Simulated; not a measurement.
**TaO3: structure types compared**

Which of 2 starting structures gives the lowest energy for TaO3? Each is relaxed alike.

Method: DFT r2SCAN, scalar-relativistic, plane waves, PAW.

4 further runs of the same task are left out: 4 set aside as unsound or not needed.

### Step 1. Starting point

It takes space group Pm-3m (No. 221, cubic). The conventional cell has a = 3.960 Å, b = 3.960 Å, c = 3.960 Å, α = 90.00°, β = 90.00°, γ = 90.00°. Around Ta (site symmetry m-3m) lie 6 O at 1.98 Å. Around O (site symmetry 4/mmm) lie 2 Ta at 1.98 Å.

Coordinates:

```
Ta O
1.0
     3.96034    0.00000    0.00000
     0.00000    3.96034    0.00000
     0.00000    0.00000    3.96034
Ta O
1 3
Direct
  0.50000 0.50000 0.50000
  0.00000 0.50000 0.50000
  0.50000 0.50000 0.00000
  0.50000 0.00000 0.50000
```

This is candidate A: structure listed in a database for this formula (Pm-3m, No. 221).

### Step 2. A first look at the start (candidate A)

Contents of input.yaml:

```yaml
crystal:
  lattice:
    - [3.96034437, 0.0, 0.0]
    - [0.0, 3.96034437, 0.0]
    - [0.0, 0.0, 3.96034437]
  atoms:
    - { symbol: Ta, position: [0.5, 0.5, 0.5] }
    - { symbol: O, position: [0.0, 0.5, 0.5] }
    - { symbol: O, position: [0.5, 0.5, 0.0] }
    - { symbol: O, position: [0.5, 0.0, 0.5] }
basis:
  ecutwfc: 500
kpoints:
  mp_grid: { grid: [4, 4, 4] }
hamiltonian:
  xc: r2scan
scf:
  occupations: { method: gaussian, width: 0.1 }
  lower_state_search: "off"
output:
  forces: true
  stress: true
  eigenvalues: true
```

On the command line:

```console
$ dft run input.yaml --threads 1 --pin off --max-ram 3072MiB --backend cpu --events-out ev --progress --plain --runs-dir out
```

Log, shortened:

```text
[...]
SCF converged after 7 iterations
Free energy (F): -11651.660149 eV
[...]
E sigma→0 (E₀):  -11651.644835 eV
Entropy (-TS):   -0.030629 eV (-7.657 meV/atom)
Fermi energy:    3.470425 eV
[...]
--- Forces (eV/Å), atoms counted from 1 ---
  atom   1  Ta     0.00000000    -0.00000000     0.00000000
  atom   2  O      0.00000000    -0.00000000    -0.00000000
  atom   3  O      0.00000000     0.00000000     0.00000000
  atom   4  O      0.00000000    -0.00000000     0.00000000
[...]
--- Stress (GPa, compression-positive) ---
       -5.181841      -0.000000       0.000000
       -0.000000      -5.181841       0.000000
        0.000000       0.000000      -5.181841
  P = ⅓ Tr σ = -5.1818 GPa (-51.818 kbar)
--- Band table (eV; the first three rows and the last of 10) ---
  k-point 0: bands = ["-65.3660", "-31.1660", "-31.1660", "-31.1660", "-14.7693", "-14.1297", "-14.1297", "1.3320", "1.3320", "1.3320", "2.9328", "2.9328", "2.9328", "3.0872", "3.0872", "3.0872", "6.9977", "6.9977", "6.9977", "10.9140"]
[...]
```

Run time: 3 s. Hardware: 1 thread of Arm Neoverse V2, shared host; peak memory 0.4 GiB.

Read-out: pressure -5.2 GPa, largest force 0.00 eV/Å, gap on this mesh none (metal). Stress or forces are large, so a loose relaxation on a coarse mesh comes first.

### Step 3. Rough relaxation on the coarse mesh (candidate A)

input.yaml, as its differences from that of step 2:

```diff
@@ -23 +23,6 @@
   eigenvalues: true
+relax:
+  adjacent_minimum: "off"
+  f_tol: 0.04
+  max_steps: 70
+  cell: { stress_tol: 0.4 }
```

On the command line:

```console
$ dft run input.yaml --threads 1 --pin off --max-ram 3072MiB --backend cpu --events-out ev --progress --plain --runs-dir out
```

Log:

```text
Warning: RAYON_NUM_THREADS=1 ignored (pool sized by the plan → 1); use --threads N
Engine: dft, aarch64-unknown-linux-gnu
Pseudopotentials: kind: paw
Pseudopotential: Ta, paw, valence charge 13, recommended cutoff 500 eV (meta_gga), Ta.paw
Pseudopotential: O, paw, valence charge 6, recommended cutoff 500 eV (meta_gga), O.paw
Functional definition: r2SCAN
  parameter k0 = 0.174
  parameter k1 = 0.065
  parameter a1 = 4.9479
  exchange = r2scan_x(k0 = k0, k1 = k1, a1 = a1)
  correlation = r2scan_c
Crystal: 4 atoms, lattice volume = 62.115 Å³
Basis set: ecut = 500 eV, 1575 PW (Γ), exchange–correlation on 120×120×120 points (64 copies of the dense FFT grid, shifted against one another)
Bands: 20, of which v1, the nominal top of the filled ones, is band 16 counted from 1 (15 counted from 0)
Symmetry: 48 space group operations
Space group: Pm-3m (ITA 221), of the structure as read, at distance tolerance 4.0e-5 Å
k-points: 10 of 64
Non-local potential: Ta, projectors of the file, l = 0: 3, l = 1: 2, l = 2: 2, l = 3: 1
Non-local potential: O, projectors of the file, l = 0: 2, l = 1: 2, l = 2: 1
PAW form: soft (Blöchl's): semilocal exchange-correlation on the pseudo side does not see the compensation charge
PAW frozen core: Ta, regenerated for the run's functional (the file was generated under x = pbe(κ = 0.804, μ = 0.2195149727645171), c = pbe(β = 0.06672455060314922))
PAW frozen core: O, regenerated for the run's functional (the file was generated under x = pbe(κ = 0.804, μ = 0.2195149727645171), c = pbe(β = 0.06672455060314922))
PAW one-centre angular grid: Ta, 590 points (default); XC on 160 Gauss nodes
PAW one-centre angular grid: O, 302 points (default); XC on 160 Gauss nodes
Initial density: superposition of atomic densities (neutral atoms: chi_scale 0, normalization atom), corrected by the library's trained network
Initial wavefunctions: pseudopotential atomic-orbital guess
Functional: x = r2scan, c = r2scan; τ floored in thin density (d = 2e-4 eV/Å³)
SCF iter   1: F=-11651.646549 eV  HF=-11651.629716 eV  |F-HF|=1.68e-2  |Δ(HF+E_count)|=         —  Δρ=7.41e-3  dr2=3.27e-2  dr2_τ=1.79e-1  ethr=1.77e-3  ⟨swp⟩=5.1  Hψ=1001  notcnv=0
preconditioner: auto → LDOS  [metal: Δε(μ)=0.089 eV  Ē_g=12.334 eV  σ=0.100 eV  W_gap=0.44  n_scr=18 (ndim 8)  ℏωp=22.6 eV  f_vac=0.209  D(μ)=6.12/eV (n_scr^D=80)  β→1.0]
SCF iter   2: F=-11651.655051 eV  HF=-11651.661552 eV  |F-HF|=6.50e-3  |Δ(HF+E_count)|=   3.18e-2  Δρ=3.87e-3  dr2=9.37e-3  dr2_τ=2.98e-3  ethr=1.06e-4  ⟨swp⟩=2.0  Hψ=511  notcnv=0
SCF iter   3: F=-11651.658898 eV  HF=-11651.660497 eV  |F-HF|=1.60e-3  |Δ(HF+E_count)|=   1.06e-3  Δρ=1.75e-3  dr2=2.23e-3  dr2_τ=1.92e-4  ethr=3.02e-5  ⟨swp⟩=2.0  Hψ=378  notcnv=0
SCF iter   4: F=-11651.660023 eV  HF=-11651.660151 eV  |F-HF|=1.28e-4  |Δ(HF+E_count)|=   3.45e-4  Δρ=5.73e-4  dr2=2.20e-4  dr2_τ=9.11e-6  ethr=7.19e-6  ⟨swp⟩=2.0  Hψ=266  notcnv=0
SCF iter   5: F=-11651.660136 eV  HF=-11651.660140 eV  |F-HF|=4.75e-6  |Δ(HF+E_count)|=   1.09e-5  Δρ=1.16e-4  dr2=8.14e-6  dr2_τ=2.79e-7  ethr=7.11e-7  ⟨swp⟩=2.8  Hψ=376  notcnv=0
SCF iter   6: F=-11651.660149 eV  HF=-11651.660149 eV  |F-HF|=2.69e-8  |Δ(HF+E_count)|=   8.62e-6  Δρ=1.70e-5  dr2=1.73e-7  dr2_τ=8.32e-9  ethr=2.63e-8  ⟨swp⟩=2.2  Hψ=296  notcnv=0
SCF iter   7: F=-11651.660149 eV  HF=-11651.660149 eV  |F-HF|=1.08e-9  |Δ(HF+E_count)|=   4.99e-8  Δρ=1.84e-6  dr2=2.33e-9  dr2_τ=2.32e-10  ethr=3.23e-10  ⟨swp⟩=5.8  Hψ=839  notcnv=0
SCF 1 converged in 7 iterations: F = -11651.660149 eV  dr2 = 2.33e-9
relax step   1: F+E_penalty+E_count = -11651.66014913 eV  Δ(F+E_penalty+E_count) = +0.000e0 eV  max|allowed force component| = 1.946e-29 eV/Å  Δτ_max = 0.0000 Å  P = -5.182 GPa  Ω = 62.115 Å³  (7 SCF iters, dr2 threshold 1.00e-7 eV, accepted)
Crystal: 4 atoms, lattice volume = 60.204 Å³
Basis set: ecut = 500 eV, 1551 PW (Γ), exchange–correlation on 120×120×120 points (64 copies of the dense FFT grid, shifted against one another)
Initial density: handed on by an earlier stage of this run
Initial wavefunctions: those handed on with the density
iter 1 solved again at ethr=3.55e-5 eV; its pass at ethr=3.10e-3 eV (dr2=1.10e-2 eV) is discarded
SCF iter   1: F=-11651.682835 eV  HF=-11651.666567 eV  |F-HF|=1.63e-2  |Δ(HF+E_count)|=         —  Δρ=4.05e-3  dr2=1.14e-2  dr2_τ=3.29e-2  ethr=3.55e-5  ⟨swp⟩=1.0  Hψ=1301  notcnv=0
preconditioner: auto → LDOS  [metal: Δε(μ)=0.093 eV  Ē_g=12.457 eV  σ=0.100 eV  W_gap=0.45  n_scr=18 (ndim 8)  ℏωp=23.0 eV  f_vac=0.201  D(μ)=5.99/eV (n_scr^D=80)  β→1.0]
SCF iter   2: F=-11651.683757 eV  HF=-11651.688789 eV  |F-HF|=5.03e-3  |Δ(HF+E_count)|=   2.22e-2  Δρ=2.91e-3  dr2=6.55e-3  dr2_τ=7.80e-4  ethr=3.55e-5  ⟨swp⟩=2.7  Hψ=465  notcnv=0
SCF iter   3: F=-11651.687385 eV  HF=-11651.687387 eV  |F-HF|=2.29e-6  |Δ(HF+E_count)|=   1.40e-3  Δρ=9.27e-4  dr2=4.28e-4  dr2_τ=1.78e-4  ethr=2.11e-5  ⟨swp⟩=2.0  Hψ=342  notcnv=0
SCF iter   4: F=-11651.687482 eV  HF=-11651.687506 eV  |F-HF|=2.37e-5  |Δ(HF+E_count)|=   1.19e-4  Δρ=3.81e-4  dr2=7.75e-5  dr2_τ=4.20e-6  ethr=1.38e-6  ⟨swp⟩=2.8  Hψ=428  notcnv=0
SCF iter   5: F=-11651.687510 eV  HF=-11651.687510 eV  |F-HF|=3.93e-7  |Δ(HF+E_count)|=   4.00e-6  Δρ=4.61e-5  dr2=9.97e-7  dr2_τ=1.85e-7  ethr=2.50e-7  ⟨swp⟩=2.0  Hψ=298  notcnv=0
SCF iter   6: F=-11651.687511 eV  HF=-11651.687511 eV  |F-HF|=8.43e-9  |Δ(HF+E_count)|=   6.58e-7  Δρ=5.86e-6  dr2=2.60e-8  dr2_τ=3.05e-9  ethr=1.29e-9  ⟨swp⟩=6.2  Hψ=890  notcnv=0
SCF 2 converged in 6 iterations: F = -11651.687511 eV  dr2 = 2.60e-8
relax step   2: F+E_penalty+E_count = -11651.68751060 eV  Δ(F+E_penalty+E_count) = -2.736e-2 eV  max|allowed force component| = 6.245e-30 eV/Å  Δτ_max = 0.0000 Å  P = +0.898 GPa  Ω = 60.204 Å³  energy of the carried Pulay correction = +7.902e-4 eV  (6 SCF iters, dr2 threshold 4.00e-7 eV, accepted)
Crystal: 4 atoms, lattice volume = 60.478 Å³
iter 1 solved again at ethr=9.26e-7 eV; its pass at ethr=3.10e-3 eV (dr2=2.87e-4 eV) is discarded
SCF iter   1: F=-11651.688035 eV  HF=-11651.687630 eV  |F-HF|=4.05e-4  |Δ(HF+E_count)|=         —  Δρ=5.98e-4  dr2=2.45e-4  dr2_τ=7.18e-4  ethr=9.26e-7  ⟨swp⟩=2.0  Hψ=1244  notcnv=0
preconditioner: auto → LDOS  [metal: Δε(μ)=0.093 eV  Ē_g=12.428 eV  σ=0.100 eV  W_gap=0.45  n_scr=18 (ndim 8)  ℏωp=22.9 eV  f_vac=0.212  D(μ)=6.01/eV (n_scr^D=80)  β→1.0]
SCF iter   2: F=-11651.688052 eV  HF=-11651.688153 eV  |F-HF|=1.02e-4  |Δ(HF+E_count)|=   5.24e-4  Δρ=4.19e-4  dr2=1.33e-4  dr2_τ=1.56e-5  ethr=7.90e-7  ⟨swp⟩=2.4  Hψ=359  notcnv=0
SCF iter   3: F=-11651.688125 eV  HF=-11651.688126 eV  |F-HF|=9.01e-7  |Δ(HF+E_count)|=   2.72e-5  Δρ=1.40e-4  dr2=1.02e-5  dr2_τ=4.09e-6  ethr=4.30e-7  ⟨swp⟩=2.0  Hψ=302  notcnv=0
SCF iter   4: F=-11651.688128 eV  HF=-11651.688128 eV  |F-HF|=5.26e-7  |Δ(HF+E_count)|=   2.20e-6  Δρ=5.66e-5  dr2=1.74e-6  dr2_τ=9.90e-8  ethr=3.30e-8  ⟨swp⟩=2.7  Hψ=379  notcnv=0
SCF iter   5: F=-11651.688128 eV  HF=-11651.688128 eV  |F-HF|=8.72e-9  |Δ(HF+E_count)|=   8.58e-8  Δρ=7.23e-6  dr2=2.77e-8  dr2_τ=4.61e-9  ethr=1.29e-9  ⟨swp⟩=6.1  Hψ=909  notcnv=0
SCF 3 converged in 5 iterations: F = -11651.688128 eV  dr2 = 2.77e-8
relax step   3: F+E_penalty+E_count = -11651.68812840 eV  Δ(F+E_penalty+E_count) = -6.178e-4 eV  max|allowed force component| = 1.282e-29 eV/Å  Δτ_max = 0.0000 Å  P = -0.039 GPa  Ω = 60.478 Å³  energy of the carried Pulay correction = +6.751e-4 eV  (5 SCF iters, dr2 threshold 4.00e-7 eV, accepted)
Initial wavefunctions: pseudopotential atomic-orbital guess (no wavefunctions were taken with the density)
iter 1 solved again at ethr=9.58e-9 eV; its pass at ethr=3.10e-3 eV (dr2=2.97e-6 eV) is discarded
SCF iter   1: F=-11651.687412 eV  HF=-11651.687412 eV  |F-HF|=7.89e-7  |Δ(HF+E_count)|=         —  Δρ=7.73e-5  dr2=3.71e-7  dr2_τ=1.66e-6  ethr=9.58e-9  ⟨swp⟩=3.9  Hψ=1671  notcnv=0
preconditioner: auto → LDOS  [metal: Δε(μ)=0.093 eV  Ē_g=12.427 eV  σ=0.100 eV  W_gap=0.45  n_scr=18 (ndim 8)  ℏωp=22.9 eV  f_vac=0.212  D(μ)=6.01/eV (n_scr^D=80)  β→1.0]
SCF iter   2: F=-11651.687412 eV  HF=-11651.687412 eV  |F-HF|=3.91e-8  |Δ(HF+E_count)|=   8.26e-7  Δρ=1.11e-5  dr2=5.14e-8  dr2_τ=4.00e-9  ethr=1.20e-9  ⟨swp⟩=2.0  Hψ=314  notcnv=0
SCF iter   3: F=-11651.687412 eV  HF=-11651.687412 eV  |F-HF|=1.59e-9  |Δ(HF+E_count)|=   1.09e-8  Δρ=3.80e-6  dr2=6.70e-9  dr2_τ=2.89e-9  ethr=1.66e-10  ⟨swp⟩=2.0  Hψ=311  notcnv=0
SCF iter   4: F=-11651.687412 eV  HF=-11651.687412 eV  |F-HF|=1.10e-9  |Δ(HF+E_count)|=   1.40e-9  Δρ=1.70e-6  dr2=1.83e-9  dr2_τ=3.09e-10  ethr=8.26e-12  ⟨swp⟩=5.6  Hψ=819  notcnv=0
SCF 4 converged in 4 iterations: F = -11651.687412 eV  dr2 = 1.83e-9
relax step   4: F+E_penalty+E_count = -11651.68741238 eV  Δ(F+E_penalty+E_count) = +7.160e-4 eV  max|allowed force component| = 1.551e-29 eV/Å  Δτ_max = 0.0000 Å  P = -0.028 GPa  Ω = 60.478 Å³  stress off target by 2.84e-2 GPa  SCF on the basis re-selected at this cell (its energy is not comparable with the rows above)  (4 SCF iters)
basis re-selected at this cell: Δ(F+E_penalty+E_count) = +7.160e-4 eV, ΔP = +0.011 GPa vs the last step (what re-selecting the basis moved, of the pressure what is left beyond the Pulay correction that the steps carried, after the strain that the cell walked since its last selection, with what the two solves' SCF thresholds leave and, on support functions, any second-order correction that the steps lacked; it is no measure of the basis error at this ecutwfc). This SCF's stress stands 2.84e-2 GPa from its target on what of the cell is left free (relax.cell.stress_tol is 4.00e-1 GPa) and its largest allowed force component is 1.55e-29 eV/Å (relax.f_tol is 4.00e-2 eV/Å): within both
SCF converged after 4 iterations
Free energy (F): -11651.687412 eV
Harris-Foulkes:  -11651.687412 eV  (|F-HF|=1.10e-9)
Internal energy: -11651.657365 eV  (E = F + TS)
E sigma→0 (E₀):  -11651.672389 eV
Entropy (-TS):   -0.030047 eV (-7.512 meV/atom)
Fermi energy:    3.751084 eV
--- Per-component energies (eV) ---
  E_band       = -370.443503
  E_kinetic    = 886.354815
  E_local      = -2551.720767  (includes V_loc(G=0)·N_el)
  E_nonlocal   = 157.120093
  E_hartree    = 935.032535
  E_xc         = -420.598140
  E_vxc        = -533.834918  (∫ρ·V_xc dr)
  E_paw        = -8902.272123  (= ΣΔE_a)
  E_vpaw       = -230.296776  (= ΣTr[D̂ρ^β])
  E_aug_tail   = 0.002917  (compensation charges beyond the density's cutoff)
  E_vtau       = 31.865491  (kinetic-family band-sum trace: ∫τ·v_τ [+ j·A + Jᵃ·Aᵃ] dr)
  E_ewald      = -1754.724592
  E_core_change = -0.852103  (= ΣΔE_core)
  E_smearing   = -0.030047  (= −TS)
  E_closure    = -0.000000  (closes the sum)
  Σ components = -11651.687412   (vs F -11651.687412, Δ=0.00e0)
--- Forces (eV/Å), atoms counted from 1 ---
  atom   1  Ta     0.00000000     0.00000000     0.00000000
  atom   2  O     -0.00000000     0.00000000    -0.00000000
  atom   3  O     -0.00000000    -0.00000000     0.00000000
  atom   4  O      0.00000000     0.00000000    -0.00000000
  max |Σ_I F_I| component: 1.16e-29 eV/Å
--- Stress (GPa, compression-positive) ---
       -0.028354       0.000000       0.000000
        0.000000      -0.028354      -0.000000
        0.000000      -0.000000      -0.028354
  P = ⅓ Tr σ = -0.0284 GPa (-0.284 kbar)
--- Band table (eV; the first three rows and the last of 10) ---
  k-point 0: bands = ["-64.8915", "-30.7352", "-30.7352", "-30.7352", "-14.5736", "-13.9242", "-13.9242", "1.6281", "1.6281", "1.6281", "3.1931", "3.1931", "3.1931", "3.3882", "3.3882", "3.3882", "7.3832", "7.3832", "7.3832", "11.2692"]
  k-point 1: bands = ["-64.8912", "-30.7975", "-30.7329", "-30.7329", "-14.4069", "-13.9162", "-13.4729", "0.1039", "1.6198", "1.6198", "2.4363", "2.5026", "2.5026", "3.0676", "3.3356", "3.3356", "7.4163", "8.7887", "8.7887", "11.9843"]
  k-point 2: bands = ["-64.8909", "-30.8585", "-30.7307", "-30.7307", "-14.3392", "-13.9082", "-12.8209", "-1.6066", "1.5747", "1.5747", "2.0196", "2.0196", "2.0851", "2.9463", "3.3402", "3.3402", "7.4497", "10.0803", "10.0803", "11.9961"]
  k-point 9: bands = ["-64.8897", "-30.8487", "-30.8487", "-30.8487", "-12.7744", "-12.7744", "-12.7744", "-1.6561", "-1.6561", "-1.3694", "-0.1877", "-0.1877", "-0.1877", "4.2163", "4.2163", "4.2163", "11.6463", "11.6463", "11.6463", "13.7536"]
--- Relaxed structure (3 steps of the walk, 3 accepted, 1 SCFs on fresh bases) ---
  F+E_penalty+E_count = -11651.68741238 eV   max|allowed force component| = 1.551e-29 eV/Å   (the final SCF, on the basis selected at the relaxed cell)
  cell:  # Å, volume = 60.4785 Å³
    - [3.9252470317164074, 2.728400754548584e-34, 7.703719777548943e-34]
    - [2.728400754548584e-34, 3.9252470317164074, 0.0]
    - [2.5679065925163143e-34, 0.0, 3.9252470317164074]
  atoms:
    - { symbol: Ta, position: [0.5, 0.5, 0.5] }
    - { symbol: O, position: [-8.706608418870942e-38, 0.5, 0.5] }
    - { symbol: O, position: [0.5, 0.5, 4.946936602704636e-39] }
    - { symbol: O, position: [0.5, -1.4840809797503032e-38, 0.5] }
```

It took 12 s on 1 thread of Arm Neoverse V2, shared host; peak memory 0.41 GiB.

The steps of the relaxation:

| step | energy from step 1 (eV/cell) | largest force component (eV/Å) | pressure (GPa) | volume (Å³) |
| --- | --- | --- | --- | --- |
| 1 | 0.0000 | 0.0000 | -5.18 | 62.12 |
| 2 | -0.0274 | 0.0000 | 0.90 | 60.20 |
| 3 | -0.0280 | 0.0000 | -0.04 | 60.48 |
| 4 | -0.0273 | 0.0000 | -0.03 | 60.48 |

Step 1 is the start. Step 4 repeats the geometry before it on a plane-wave basis chosen anew for that cell, so its energy need not be comparable with the rows above.

|  | before | after | change |
| --- | --- | --- | --- |
| a (Å) | 3.960 | 3.925 | -0.9 % |
| b (Å) | 3.960 | 3.925 | -0.9 % |
| c (Å) | 3.960 | 3.925 | -0.9 % |
| volume (Å³/atom) | 15.53 | 15.12 | -2.6 % |
| shortest distance (Å) | 1.980 | 1.963 | -0.9 % |
| space group (0.01 Å) | Pm-3m | Pm-3m | same |

Forces and stress were held to the start's 48 operations: a distortion of lower symmetry was not tested.

### Step 4. Full relaxation (candidate A)

Contents of input.yaml:

```yaml
crystal:
  lattice:
    - [3.9252470317, 0.0, 0.0]
    - [0.0, 3.9252470317, 0.0]
    - [0.0, 0.0, 3.9252470317]
  atoms:
    - { symbol: Ta, position: [0.5, 0.5, 0.5] }
    - { symbol: O, position: [0.0, 0.5, 0.5] }
    - { symbol: O, position: [0.5, 0.5, 0.0] }
    - { symbol: O, position: [0.5, 0.0, 0.5] }
basis:
  ecutwfc: 500
kpoints:
  mp_grid: { grid: [12, 12, 12] }
hamiltonian:
  xc: r2scan
scf:
  occupations: { method: gaussian, width: 0.1 }
output:
  forces: true
  stress: true
  eigenvalues: true
relax:
  adjacent_minimum: "off"
  f_tol: 0.01
  max_steps: 80
  cell: { stress_tol: 0.05 }
```

On the command line:

```console
$ dft run input.yaml --threads 1 --pin off --max-ram 3072MiB --backend cpu --events-out ev --progress --plain --runs-dir out
```

Log, shortened:

```text
Warning: RAYON_NUM_THREADS=1 ignored (pool sized by the plan → 1); use --threads N
[...]
[... 4 set-up lines as earlier in the session ...]
[...]
Crystal: 4 atoms, lattice volume = 60.478 Å³
[...]
  cell:  # Å, volume = 60.3519 Å³
    - [3.922505216534329, -5.03550433376246e-34, -1.6049416203226965e-35]
    - [-5.03550433376246e-34, 3.922505216534329, 0.0]
    - [-1.6049416203226965e-35, 0.0, 3.922505216534329]
  atoms:
    - { symbol: Ta, position: [0.5, 0.5, 0.5] }
    - { symbol: O, position: [-2.3510403911677193e-35, 0.5, 0.5] }
    - { symbol: O, position: [0.5, 0.5, -5.110957372080946e-37] }
    - { symbol: O, position: [0.5, 5.110957372104209e-37, 0.5] }
```


The steps of the relaxation:

| step | energy from step 1 (eV/cell) | largest force component (eV/Å) | pressure (GPa) | volume (Å³) |
| --- | --- | --- | --- | --- |
| 1 | 0.0000 | 0.0000 | -0.43 | 60.48 |
| 2 | -0.0002 | 0.0000 | 0.06 | 60.34 |
| 3 | -0.0002 | 0.0000 | 0.00 | 60.35 |
| 4 | -0.0002 | 0.0000 | 0.00 | 60.35 |

Step 1 is the start. Step 4 repeats the geometry before it on a plane-wave basis chosen anew for that cell, so its energy need not be comparable with the rows above.

|  | before | after | change |
| --- | --- | --- | --- |
| a (Å) | 3.925 | 3.923 | -0.1 % |
| b (Å) | 3.925 | 3.923 | -0.1 % |
| c (Å) | 3.925 | 3.923 | -0.1 % |
| volume (Å³/atom) | 15.12 | 15.09 | -0.2 % |
| shortest distance (Å) | 1.963 | 1.961 | -0.1 % |
| space group (0.01 Å) | Pm-3m | Pm-3m | same |

The run keeps the 48 symmetry operations of the start, so it could not have lowered the symmetry.

### Step 5. Candidate B: structure listed in a database for this formula (Im-3, No. 204)

The structure is cubic, space group Im-3 (No. 204). Conventional cell: a = 7.910 Å, b = 7.910 Å, c = 7.910 Å, α = 90.00°, β = 90.00°, γ = 90.00°. Ta (site symmetry -3) is surrounded by 6 O at 1.98 Å. O (site symmetry m) is surrounded by 2 Ta at 1.98 Å.

```
Ta O
1.0
    -3.95488    3.95488    3.95488
     3.95488   -3.95488    3.95488
     3.95488    3.95488   -3.95488
Ta O
4 12
Direct
  0.50000 0.00000 0.00000
  0.00000 0.50000 0.00000
  0.50000 0.50000 0.50000
  0.00000 0.00000 0.50000
  0.98838 0.74430 0.24408
  0.25570 0.75592 0.01162
  0.49978 0.25570 0.24408
  0.75592 0.01162 0.25570
  0.74430 0.75592 0.50022
  0.24408 0.49978 0.25570
  0.75592 0.50022 0.74430
  0.25570 0.24408 0.49978
  0.24408 0.98838 0.74430
  0.50022 0.74430 0.75592
  0.74430 0.24408 0.98838
  0.01162 0.25570 0.75592
```

[end of part 1 of 3]
